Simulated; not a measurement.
# CrIr3: one candidate structure, part 2 of 2

Aim: relax CrIr3 from this start, structure listed in a database for this formula (Pm-3m, No. 221), and see where it ends.

DFT PBE, scalar-relativistic, plane waves, PAW. Earlier steps stand in the parts before.

### Step 4. Changed: pseudopotentials.kind nc

input.yaml

```yaml
crystal:
  lattice:
    - [3.8141374133, 0.0, 0.0]
    - [0.0, 3.8141374133, 0.0]
    - [0.0, 0.0, 3.8141374133]
  atoms:
    - { symbol: Cr, position: [0.0, 0.0, 0.0], spin: 1.9 }
    - { symbol: Ir, position: [0.0, 0.5, 0.5], spin: -0.19 }
    - { symbol: Ir, position: [0.5, 0.5, 0.0], spin: -0.19 }
    - { symbol: Ir, position: [0.5, 0.0, 0.5], spin: -0.19 }
basis:
  ecutwfc: 420
kpoints:
  mp_grid: { grid: [12, 12, 12] }
hamiltonian:
  xc: pbe
  pseudopotentials: { kind: nc }
scf:
  occupations: { method: gaussian, width: 0.1 }
output:
  forces: true
  eigenvalues: true
  stress: true
magnetization:
  spin_polarized: true
relax:
  adjacent_minimum: "off"
  f_tol: 0.01
  max_steps: 80
  cell: { stress_tol: 0.05 }
```

Command:

```
> dft run input.yaml --threads 1 --pin off --max-ram 2560MiB --backend cpu --events-out ev --progress --plain --runs-dir out
```

Output:

```text
Warning: basis.ecutwfc = 420 eV is below the records' recommended 1278.935154 eV, and the density's cutoff is lower with it unless basis.ecutrho_ratio is high enough to keep the records' density cutoff: compare with a run at a higher cutoff
Warning: RAYON_NUM_THREADS=1 ignored (pool sized by the plan → 1); use --threads N
Engine: dft, aarch64-unknown-linux-gnu
Pseudopotentials: kind: nc
Pseudopotential: Cr, nc, valence charge 14, recommended cutoff 1278.935154 eV (normal), Cr.nc.paw
Pseudopotential: Ir, nc, valence charge 17, recommended cutoff 925.187132 eV (normal), Ir.nc.paw
Functional definition: PBE
  parameter kappa = 0.804
  parameter beta = 0.06672455060314922
  exchange = pbe_x(kappa = kappa, mu = beta*pi^2/3)
  correlation = pbe_c(beta = beta)
Crystal: 4 atoms, lattice volume = 55.487 Å³
Basis set: ecut = 420 eV, 1045 PW (Γ), exchange–correlation on 54×54×54 points (8 copies of the dense FFT grid, shifted against one another)
Bands: 41, of which v1, the nominal top of the filled ones, is band 33 counted from 1 (32 counted from 0)
Symmetry: 48 space group operations
Space group: Pm-3m (ITA 221), of the structure as read, at distance tolerance 3.8e-5 Å
Magnetic group: BNS 221.92 (UNI 1594), of the structure as read, at distance tolerance 3.8e-5 Å
k-points: 84 of 1728
Non-local potential: Cr, projectors of the file, l = 0: 2, l = 1: 2, l = 2: 2
Non-local potential: Ir, projectors of the file, l = 0: 2, l = 1: 2, l = 2: 2, l = 3: 2
Initial density: superposition of atomic densities (chi_scale 0.1, normalization cell, long waves kept (reshape's long-wave potential 0.00 eV rms))
Starting moments: Σ|m| = 2.47 μB on 4 of 4 sites
Initial wavefunctions: pseudopotential atomic-orbital guess
Functional: x = pbe(κ = 0.804, μ = 0.2195149727645171), c = pbe(β = 0.06672455060314922)
SCF iter   1: F=—  HF=-13340.582586 eV  |F-HF|=—  |Δ(HF+E_count)|=         —  Δρ=2.54e-1 (↑2.54e-1 ↓9.69e-2)  dr2=8.49e1  dr2_m=3.56e0  M=-0.082 μB ∫|m|=0.373 μB  β_m=0.30  ethr=3.10e-3  ⟨swp⟩=6.4  Hψ=29692  notcnv=0  defer=1
preconditioner: auto → Kerker (q_TF=auto, 2.801 Å⁻¹)  [metal: Δε(μ)=0.009 eV  Ē_g=9.505 eV  σ=0.100 eV  W_gap=0.05  n_scr=18 (ndim 8)  ℏωp=28.6 eV  f_vac=0.000  D(μ)=1.91/eV (n_scr^D=18)]
spin=Collinear: Kerker preconditioning applied to the charge; magnetization (m = ρ↑ − ρ↓) channel mixes plain (no charge-response kernel on spin).
SCF iter   2: F=—  HF=-13325.122665 eV  |F-HF|=—  |Δ(HF+E_count)|=    1.55e1  Δρ=1.63e-1 (↑1.63e-1 ↓6.23e-2)  dr2=3.23e1  dr2_m=1.57e0  M=-0.005 μB ∫|m|=0.526 μB  β_m=0.30  ethr=3.10e-3  ⟨swp⟩=3.9  Hψ=15869  notcnv=0  defer=284
SCF iter   3: F=—  HF=-13327.966055 eV  |F-HF|=—  |Δ(HF+E_count)|=    2.84e0  Δρ=2.04e-1 (↑1.58e-1 ↓2.04e-1)  dr2=1.17e2  dr2_m=5.57e-1  M=0.036 μB ∫|m|=0.564 μB  β_m=0.30  ethr=3.10e-3  ⟨swp⟩=4.1  Hψ=19590  notcnv=0  defer=277
SCF iter   4: F=—  HF=-13319.579192 eV  |F-HF|=—  |Δ(HF+E_count)|=    8.39e0  Δρ=4.90e-2 (↑4.90e-2 ↓4.16e-2)  dr2=4.22e0  dr2_m=1.75e-1  M=0.460 μB ∫|m|=0.845 μB  β_m=0.30  ethr=3.10e-3  ⟨swp⟩=3.2  Hψ=15451  notcnv=0  defer=261
SCF iter   5: F=—  HF=-13321.988377 eV  |F-HF|=—  |Δ(HF+E_count)|=    2.41e0  Δρ=1.22e-1 (↑1.04e-1 ↓1.22e-1)  dr2=4.34e1  dr2_m=8.62e-2  M=0.242 μB ∫|m|=0.695 μB  β_m=0.30  ethr=3.10e-3  ⟨swp⟩=3.1  Hψ=15511  notcnv=0  defer=269
SCF iter   6: F=—  HF=-13318.991880 eV  |F-HF|=—  |Δ(HF+E_count)|=    3.00e0  Δρ=2.34e-2 (↑2.34e-2 ↓1.60e-2)  dr2=1.11e0  dr2_m=4.67e-2  M=0.380 μB ∫|m|=0.714 μB  β_m=0.30  ethr=3.10e-3  ⟨swp⟩=3.1  Hψ=15052  notcnv=0  defer=265
SCF iter   7: F=—  HF=-13318.918735 eV  |F-HF|=—  |Δ(HF+E_count)|=   7.31e-2  Δρ=8.32e-3 (↑8.32e-3 ↓8.30e-3)  dr2=4.03e-2  dr2_m=2.34e-2  M=0.478 μB ∫|m|=0.815 μB  β_m=0.30  ethr=1.70e-3  ⟨swp⟩=1.9  Hψ=8625  notcnv=0  defer=250
Mixer restart at iter 7: flushing history
spin-set hold released at iteration 7 (site moments contracting): the magnetisation degrees of freedom join the quasi-Newton model from the next iteration; the mixer history was flushed
SCF iter   8: F=—  HF=-13318.923500 eV  |F-HF|=—  |Δ(HF+E_count)|=   4.76e-3  Δρ=6.05e-3 (↑5.96e-3 ↓6.05e-3)  dr2=1.07e-2  dr2_m=1.30e-2  M=0.493 μB ∫|m|=0.838 μB  β_m=0.52  ethr=6.20e-5  ⟨swp⟩=1.7  Hψ=7090  notcnv=0  defer=257
SCF iter   9: F=—  HF=-13318.931480 eV  |F-HF|=—  |Δ(HF+E_count)|=   7.98e-3  Δρ=5.15e-3 (↑5.15e-3 ↓3.45e-3)  dr2=2.02e-2  dr2_m=6.43e-3  M=0.540 μB ∫|m|=0.905 μB  β_m=0.72  ethr=1.65e-5  ⟨swp⟩=2.1  Hψ=10023  notcnv=0  defer=257
SCF iter  10: F=—  HF=-13318.937248 eV  |F-HF|=—  |Δ(HF+E_count)|=   5.77e-3  Δρ=2.88e-3 (↑2.88e-3 ↓1.93e-3)  dr2=1.15e-3  dr2_m=2.77e-3  M=0.594 μB ∫|m|=1.016 μB  β_m=0.86  ethr=1.65e-5  ⟨swp⟩=2.2  Hψ=11289  notcnv=0  defer=257
SCF iter  11: F=—  HF=-13318.940346 eV  |F-HF|=—  |Δ(HF+E_count)|=   3.10e-3  Δρ=9.80e-4 (↑9.80e-4 ↓6.50e-4)  dr2=1.09e-4  dr2_m=3.25e-4  M=0.642 μB ∫|m|=1.161 μB  β_m=0.93  ethr=1.78e-6  ⟨swp⟩=2.2  Hψ=11740  notcnv=0  defer=257
SCF iter  12: F=—  HF=-13318.940790 eV  |F-HF|=—  |Δ(HF+E_count)|=   4.44e-4  Δρ=2.68e-4 (↑1.71e-4 ↓2.68e-4)  dr2=1.01e-4  dr2_m=1.49e-5  M=0.660 μB ∫|m|=1.225 μB  β_m=0.96  ethr=1.68e-7  ⟨swp⟩=2.6  Hψ=12747  notcnv=0  defer=257
SCF iter  13: F=—  HF=-13318.940805 eV  |F-HF|=—  |Δ(HF+E_count)|=   1.49e-5  Δρ=7.01e-5 (↑3.25e-5 ↓7.01e-5)  dr2=4.46e-6  dr2_m=1.00e-6  M=0.663 μB ∫|m|=1.237 μB  β_m=0.98  ethr=1.56e-7  ⟨swp⟩=1.9  Hψ=8189  notcnv=0  defer=257
SCF iter  14: F=—  HF=-13318.941172 eV  |F-HF|=—  |Δ(HF+E_count)|=   3.67e-4  Δρ=3.17e-5 (↑3.17e-5 ↓8.03e-6)  dr2=4.84e-7  dr2_m=1.28e-7  M=0.665 μB ∫|m|=1.242 μB  β_m=0.99  ethr=6.86e-9  ⟨swp⟩=2.0  Hψ=11977  notcnv=0  defer=257
SCF iter  15: F=—  HF=-13318.941172 eV  |F-HF|=—  |Δ(HF+E_count)|=   5.25e-8  Δρ=4.14e-6 (↑4.14e-6 ↓2.67e-6)  dr2=1.58e-8  dr2_m=2.14e-9  M=0.665 μB ∫|m|=1.243 μB  β_m=1.00  ethr=1.54e-10  ⟨swp⟩=10.5  Hψ=33875  notcnv=0
iter 16 did not close the SCF: its close was put off until two iterations running show no level that it waits for move by more than its bar (scf_convergence_deferred on its scf_iter line)
SCF iter  16: F=-13318.941172 eV  HF=-13318.941172 eV  |F-HF|=2.19e-9  |Δ(HF+E_count)|=  3.82e-10  Δρ=9.89e-7 (↑7.93e-7 ↓9.89e-7)  dr2=2.61e-9  dr2_m=5.00e-11  M=0.665 μB ∫|m|=1.243 μB  β_m=1.00  ethr=2.44e-11  ⟨swp⟩=3.1  Hψ=18073  notcnv=0
SCF iter  17: F=-13318.941172 eV  HF=-13318.941172 eV  |F-HF|=3.64e-12  |Δ(HF+E_count)|=  1.76e-10  Δρ=2.20e-7 (↑2.20e-7 ↓1.75e-7)  dr2=1.93e-11  dr2_m=8.33e-12  M=0.665 μB ∫|m|=1.243 μB  ethr=4.01e-12  ⟨swp⟩=1.0  Hψ=14523  notcnv=0
SCF 1 converged in 17 iterations: F = -13318.941172 eV  dr2 = 1.93e-11
relax step   1: F+E_penalty+E_count = -13318.94117162 eV  Δ(F+E_penalty+E_count) = +0.000e0 eV  max|allowed force component| = 1.136e-28 eV/Å  Δτ_max = 0.0000 Å  P = -6.472 GPa  Ω = 55.487 Å³  (17 SCF iters, dr2 threshold 1.00e-7 eV, accepted)
[... from here on, the SCF cycles and remarks between the steps are left out ...]
relax step   2: F+E_penalty+E_count = -13323.58719187 eV  Δ(F+E_penalty+E_count) = -4.646e0 eV  max|allowed force component| = 1.047e-28 eV/Å  Δτ_max = 0.0000 Å  P = +36.983 GPa  Ω = 52.936 Å³  energy of the carried Pulay correction = +4.881e0 eV  (8 SCF iters, dr2 threshold 4.00e-7 eV, rejected (line search))
relax step   3: F+E_penalty+E_count = -13319.69108038 eV  Δ(F+E_penalty+E_count) = -7.499e-1 eV  max|allowed force component| = 2.498e-29 eV/Å  Δτ_max = 0.0000 Å  P = -0.105 GPa  Ω = 55.091 Å³  energy of the carried Pulay correction = +7.418e-1 eV  (13 SCF iters, accepted)
relax step   4: F+E_penalty+E_count = -13319.70326132 eV  Δ(F+E_penalty+E_count) = -1.218e-2 eV  max|allowed force component| = 2.367e-29 eV/Å  Δτ_max = 0.0000 Å  P = +0.001 GPa  Ω = 55.085 Å³  energy of the carried Pulay correction = +7.539e-1 eV  (4 SCF iters, dr2 threshold 2.75e-8 eV, accepted)
relax step   5: F+E_penalty+E_count = -13318.93040818 eV  Δ(F+E_penalty+E_count) = +7.729e-1 eV  max|allowed force component| = 8.572e-29 eV/Å  Δτ_max = 0.0000 Å  P = -3.630 GPa  Ω = 55.085 Å³  stress off target by 3.63e0 GPa  SCF on the basis re-selected at this cell (its energy is not comparable with the rows above)  (10 SCF iters)
relax step   6: F+E_penalty+E_count = -13319.35319097 eV  Δ(F+E_penalty+E_count) = -4.228e-1 eV  max|allowed force component| = 9.834e-29 eV/Å  Δτ_max = 0.0000 Å  P = -0.994 GPa  Ω = 54.862 Å³  energy of the carried Pulay correction = +4.196e-1 eV  (7 SCF iters, dr2 threshold 4.00e-7 eV, accepted)
relax step   7: F+E_penalty+E_count = -13319.48334672 eV  Δ(F+E_penalty+E_count) = -1.302e-1 eV  max|allowed force component| = 5.522e-29 eV/Å  Δτ_max = 0.0000 Å  P = -0.172 GPa  Ω = 54.794 Å³  energy of the carried Pulay correction = +5.495e-1 eV  (6 SCF iters, dr2 threshold 4.00e-7 eV, accepted)
relax step   8: F+E_penalty+E_count = -13319.51045424 eV  Δ(F+E_penalty+E_count) = -2.711e-2 eV  max|allowed force component| = 1.817e-28 eV/Å  Δτ_max = 0.0000 Å  P = -0.001 GPa  Ω = 54.779 Å³  energy of the carried Pulay correction = +5.766e-1 eV  (6 SCF iters, dr2 threshold 7.38e-8 eV, accepted)
relax step   9: F+E_penalty+E_count = -13318.91402555 eV  Δ(F+E_penalty+E_count) = +5.964e-1 eV  max|allowed force component| = 6.916e-29 eV/Å  Δτ_max = 0.0000 Å  P = -1.286 GPa  Ω = 54.779 Å³  stress off target by 1.29e0 GPa  SCF on the basis re-selected at this cell (its energy is not comparable with the rows above)  (9 SCF iters)
relax step  10: F+E_penalty+E_count = -13319.11913688 eV  Δ(F+E_penalty+E_count) = -2.051e-1 eV  max|allowed force component| = 1.139e-28 eV/Å  Δτ_max = 0.0000 Å  P = -0.213 GPa  Ω = 54.672 Å³  energy of the carried Pulay correction = +2.046e-1 eV  (6 SCF iters, dr2 threshold 4.00e-7 eV, accepted)
relax step  11: F+E_penalty+E_count = -13319.15956078 eV  Δ(F+E_penalty+E_count) = -4.042e-2 eV  max|allowed force component| = 1.275e-28 eV/Å  Δτ_max = 0.0000 Å  P = -0.001 GPa  Ω = 54.650 Å³  energy of the carried Pulay correction = +2.450e-1 eV  (6 SCF iters, dr2 threshold 1.13e-7 eV, accepted)
relax step  12: F+E_penalty+E_count = -13318.95595273 eV  Δ(F+E_penalty+E_count) = +2.036e-1 eV  max|allowed force component| = 1.628e-28 eV/Å  Δτ_max = 0.0000 Å  P = -0.221 GPa  Ω = 54.650 Å³  stress off target by 2.21e-1 GPa  SCF on the basis re-selected at this cell (its energy is not comparable with the rows above)  (9 SCF iters)
relax step  13: F+E_penalty+E_count = -13318.99824187 eV  Δ(F+E_penalty+E_count) = -4.229e-2 eV  max|allowed force component| = 3.119e-29 eV/Å  Δτ_max = 0.0000 Å  P = -0.017 GPa  Ω = 54.628 Å³  energy of the carried Pulay correction = +4.227e-2 eV  (6 SCF iters, dr2 threshold 1.22e-7 eV, accepted)
relax step  14: F+E_penalty+E_count = -13318.97171420 eV  Δ(F+E_penalty+E_count) = +2.653e-2 eV  max|allowed force component| = 3.618e-29 eV/Å  Δτ_max = 0.0000 Å  P = -0.047 GPa  Ω = 54.628 Å³  stress off target by 4.74e-2 GPa  SCF on the basis re-selected at this cell (its energy is not comparable with the rows above)  (7 SCF iters)
basis re-selected at this cell: Δ(F+E_penalty+E_count) = +2.653e-2 eV, ΔP = -0.030 GPa vs the last step (what re-selecting the basis moved, of the pressure what is left beyond the Pulay correction that the steps carried, after the strain that the cell walked since its last selection, with what the two solves' SCF thresholds leave and, on support functions, any second-order correction that the steps lacked; it is no measure of the basis error at this ecutwfc). This SCF's stress stands 4.74e-2 GPa from its target on what of the cell is left free (relax.cell.stress_tol is 5.00e-2 GPa) and its largest allowed force component is 3.62e-29 eV/Å (relax.f_tol is 1.00e-2 eV/Å): within both
SCF converged after 7 iterations
Magnetization: 0.6630 μB (32.8315 up, 32.1685 down)
Absolute magnetization: 1.2079 μB (∫|ρ↑−ρ↓|)
Spin contamination: 0.0869 ħ² per cell (⟨S²⟩ above its minimum at these occupations)
Per-site moments (μB) at R_I (Å): [(0.8491939012004782, 1.1067452481066424), (-0.08253533351977936, 1.1067452481066424), (-0.08253533351977957, 1.1067452481066424), (-0.0825353335197791, 1.1067452481066424)]
Free energy (F): -13318.971714 eV
Harris-Foulkes:  -13318.971714 eV  (|F-HF|=5.46e-12)
Internal energy: -13318.955662 eV  (E = F + TS)
E sigma→0 (E₀):  -13318.963688 eV
Entropy (-TS):   -0.016052 eV (-4.013 meV/atom)
Fermi energy:    24.863956 eV
--- Per-component energies (eV) ---
  E_band       = -449.007606
  E_kinetic    = 3530.704152
  E_local      = -5893.760074  (includes V_loc(G=0)·N_el)
  E_nonlocal   = 392.235549
  E_hartree    = 1601.962379
  E_xc         = -3732.052265
  E_vxc        = -1682.111958  (∫ρ·V_xc dr)
  E_ewald      = -9218.045403
  E_smearing   = -0.016052  (= −TS)
  E_closure    = -0.000000  (closes the sum)
  Σ components = -13318.971714   (vs F -13318.971714, Δ=0.00e0)
--- Forces (eV/Å), atoms counted from 1 ---
  atom   1  Cr    -0.00000000    -0.00000000     0.00000000
  atom   2  Ir    -0.00000000     0.00000000     0.00000000
  atom   3  Ir    -0.00000000     0.00000000     0.00000000
  atom   4  Ir    -0.00000000    -0.00000000     0.00000000
  max |Σ_I F_I| component: 7.41e-29 eV/Å
--- Stress (GPa, compression-positive) ---
       -0.047441      -0.000000      -0.000000
       -0.000000      -0.047441       0.000000
       -0.000000       0.000000      -0.047441
  P = ⅓ Tr σ = -0.0474 GPa (-0.474 kbar)
--- Band table (eV; the first three rows and the last of 168) ---
  k-point 0 ↑: bands = ["-67.6949", "-67.3365", "-67.3365", "-57.4486", "-27.6744", "-27.6744", "-27.6744", "-25.2910", "-25.2910", "-25.2910", "-24.9365", "-24.9365", "-24.9365", "-24.7129", "-24.7129", "-24.7129", "14.0675", "16.8426", "17.5608", "17.5608", "17.9332", "17.9332", "17.9332", "21.6160", "21.6160", "21.6160", "24.0488", "24.0488", "26.0421", "26.1822", "26.1822", "26.1822", "26.5635", "26.5635", "26.6955", "26.6955", "26.6955", "27.5991", "27.5991", "27.5991", "35.6625"]
[... 3 lines left out ...]
--- Relaxed structure (10 steps of the walk, 9 accepted, 4 SCFs on fresh bases) ---
  F+E_penalty+E_count = -13318.97171420 eV   max|allowed force component| = 3.618e-29 eV/Å   (the final SCF, on the basis selected at the relaxed cell)
  cell:  # Å, volume = 54.6281 Å³
    - [3.7943615514288234, -3.5669827511671935e-33, -1.2578729949279132e-33]
    - [-3.631180415980101e-33, 3.7943615514288234, 8.024708101613482e-36]
    - [-1.2257741625214594e-33, -8.024708101613482e-36, 3.7943615514288234]
  atoms:
    - { symbol: Cr, position: [1.283852549914975e-46, -1.5248365171323672e-48, -1.195950209515579e-49] }
    - { symbol: Ir, position: [-1.4509905058148512e-46, 0.5, 0.5] }
    - { symbol: Ir, position: [0.5, 0.5, 2.7796752984958835e-48] }
    - { symbol: Ir, position: [0.5, 2.0794109444517282e-47, 0.5] }
```

Run time: 5.4 min. Hardware: 1 thread of Arm Neoverse V2, shared host; peak memory 0.44 GiB.

```
    run     ending   energy change  pressure (GPa)  gap (eV)  abs. moment (μB)  force (eV/Å)  cycles     time
 step 3  converged               -             0.0      0.00              2.44          0.00       -  1.9 min
variant  converged  not comparable             0.0      0.00              1.21          0.00       -  5.4 min
```

A change of potentials puts the total energy on another scale; the absolute moment goes from 2.44 to 1.21 μB and the final volume goes from 55.72 to 54.63 Å³. The cutoff is far under what these potentials recommend, so these values carry a basis error that can be large. Cost: 5.4 min against 1.9 min.

### Step 5. Results

The summary covers parts 1 to 2. Changes of volume or cell count from the first structure of part 1.

Formation energies count from the elements, computed with the same settings in runs not shown here.

| quantity | value |
| --- | --- |
| cell | a = 3.819 Å, b = 3.819 Å, c = 3.819 Å, α = 90.00°, β = 90.00°, γ = 90.00° |
| space group | Pm-3m (No. 221) |
| volume | 13.93 Å³/atom |
| gap on the mesh | none (metal) |
| formation energy from the elements | -0.223 eV/atom |
| largest moment | 1.72 μB |

What this shows: The space group stayed Pm-3m, and from the first guess the volume went from 13.87 to 13.93 Å³/atom. With -0.22 eV/atom it lies under the elements, which doesn't yet make it stable against other compounds of them. Spin-orbit coupling is left out for Ir.
